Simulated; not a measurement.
# Ti3GeC2: one candidate structure

Where does Ti3GeC2 go from the start given, structure listed in a database for this formula (P6_3/mmc, No. 194)?

Computed with an electronic-structure code (DFT PBEsol, scalar-relativistic, plane waves, PAW, unless a step's input says otherwise).

## (1) The structure to begin with

The structure is hexagonal, space group P6_3/mmc (No. 194). Conventional cell: a = 3.092 Å, b = 3.092 Å, c = 17.814 Å, α = 90.00°, β = 90.00°, γ = 120.00°. Ti (site symmetry 3m) has 3 C at 2.09 Å in its first shell of neighbours. Around Ti (site symmetry -3m) lie 6 C at 2.20 Å. Ge (site symmetry -6m2) has 6 Ti at 2.74 Å and 6 Ge at 3.09 Å in its first shell of neighbours. C (site symmetry 3m) has 6 Ti at 2.09 to 2.20 Å in its first shell of neighbours.

Structure file:

```cif
data_structure
_symmetry_space_group_name_H-M 'P6_3/mmc'
_symmetry_Int_Tables_number 194
_cell_length_a 3.0923
_cell_length_b 3.0923
_cell_length_c 17.8136
_cell_angle_alpha 90.000
_cell_angle_beta 90.000
_cell_angle_gamma 120.000
_cell_volume 147.52
loop_
_atom_site_label
_atom_site_type_symbol
_atom_site_symmetry_multiplicity
_atom_site_Wyckoff_symbol
_atom_site_fract_x
_atom_site_fract_y
_atom_site_fract_z
_atom_site_occupancy
Ti1 Ti 4 f 0.66667 0.33333 0.86700 1
Ti2 Ti 2 a 0.00000 0.00000 0.00000 1
Ge1 Ge 2 b 0.00000 0.00000 0.75000 1
C1 C 4 f 0.66667 0.33333 0.42798 1
```

## (2) Quick check of gap, pressure and forces

File input.yaml:

```yaml
crystal:
  lattice:
    - [3.0923223034, 0.0, 0.0]
    - [-1.5461611517, 2.6780296715, 0.0]
    - [0.0, 0.0, 17.81360626]
  atoms:
    - { symbol: Ti, position: [0.66666667, 0.33333333, 0.86700456] }
    - { symbol: Ti, position: [0.33333333, 0.66666667, 0.13299544] }
    - { symbol: Ti, position: [0.33333333, 0.66666667, 0.36700456] }
    - { symbol: Ti, position: [0.66666667, 0.33333333, 0.63299544] }
    - { symbol: Ti, position: [0.0, 0.0, 0.0] }
    - { symbol: Ti, position: [0.0, 0.0, 0.5] }
    - { symbol: Ge, position: [0.0, 0.0, 0.75] }
    - { symbol: Ge, position: [0.0, 0.0, 0.25] }
    - { symbol: C, position: [0.66666667, 0.33333333, 0.427978] }
    - { symbol: C, position: [0.33333333, 0.66666667, 0.572022] }
    - { symbol: C, position: [0.33333333, 0.66666667, 0.927978] }
    - { symbol: C, position: [0.66666667, 0.33333333, 0.072022] }
basis:
  ecutwfc: 420
kpoints:
  mp_grid: { grid: [6, 6, 1] }
hamiltonian:
  xc: pbesol
scf:
  occupations: { method: gaussian, width: 0.1 }
  lower_state_search: "off"
output:
  forces: true
  stress: true
  eigenvalues: true
```

On the command line:

```console
dft run input.yaml --threads 1 --pin off --max-ram 2560MiB --backend cpu --events-out ev --progress --plain --runs-dir out
```

The program printed, cut to the lines that bear on the results:

```text
Warning: RAYON_NUM_THREADS=1 ignored (pool sized by the plan → 1); use --threads N
[...]
Pseudopotentials: kind: paw
Pseudopotential: Ti, paw, valence charge 12, recommended cutoff 420 eV (normal), Ti.paw
Pseudopotential: Ge, paw, valence charge 14, recommended cutoff 420 eV (normal), Ge.paw
Pseudopotential: C, paw, valence charge 4, recommended cutoff 420 eV (normal), C.paw
Functional definition: PBEsol
[...]
Crystal: 12 atoms, lattice volume = 147.520 Å³
Basis set: ecut = 420 eV, 2879 PW (Γ), exchange–correlation on 48×48×240 points (8 copies of the dense FFT grid, shifted against one another)
Bands: 70, of which v1, the nominal top of the filled ones, is band 58 counted from 1 (57 counted from 0)
[...]
Entropy (-TS):   -0.021437 eV (-1.786 meV/atom)
Fermi energy:    14.158536 eV
[...]
--- Forces (eV/Å), atoms counted from 1 ---
  atom   1  Ti    -0.00000000     0.00000000     0.16297256
  atom   2  Ti     0.00000000    -0.00000000    -0.16297256
  atom   3  Ti    -0.00000000    -0.00000000     0.16297256
  atom   4  Ti    -0.00000000     0.00000000    -0.16297256
  atom   5  Ti    -0.00000000    -0.00000000    -0.00000000
  atom   6  Ti    -0.00000000    -0.00000000     0.00000000
  atom   7  Ge    -0.00000000    -0.00000000     0.00000000
  atom   8  Ge    -0.00000000     0.00000000     0.00000000
[...]
--- Stress (GPa, compression-positive) ---
       -4.598220       0.000000       0.000000
        0.000000      -4.598220       0.000000
        0.000000       0.000000      -5.462670
  P = ⅓ Tr σ = -4.8864 GPa (-48.864 kbar)
--- Band table (eV; the first three rows and the last of 7) ---
[...]
```

Run time: 4.2 s. Hardware: 1 thread of Arm Neoverse V2, shared host; peak memory 0.43 GiB.

From the probe: pressure -4.9 GPa, largest force 0.16 eV/Å, gap on this mesh none (metal). With stress or forces this large, a rough relaxation on a coarse mesh goes ahead of the careful one.

(Part 1 of 4 ends here.)
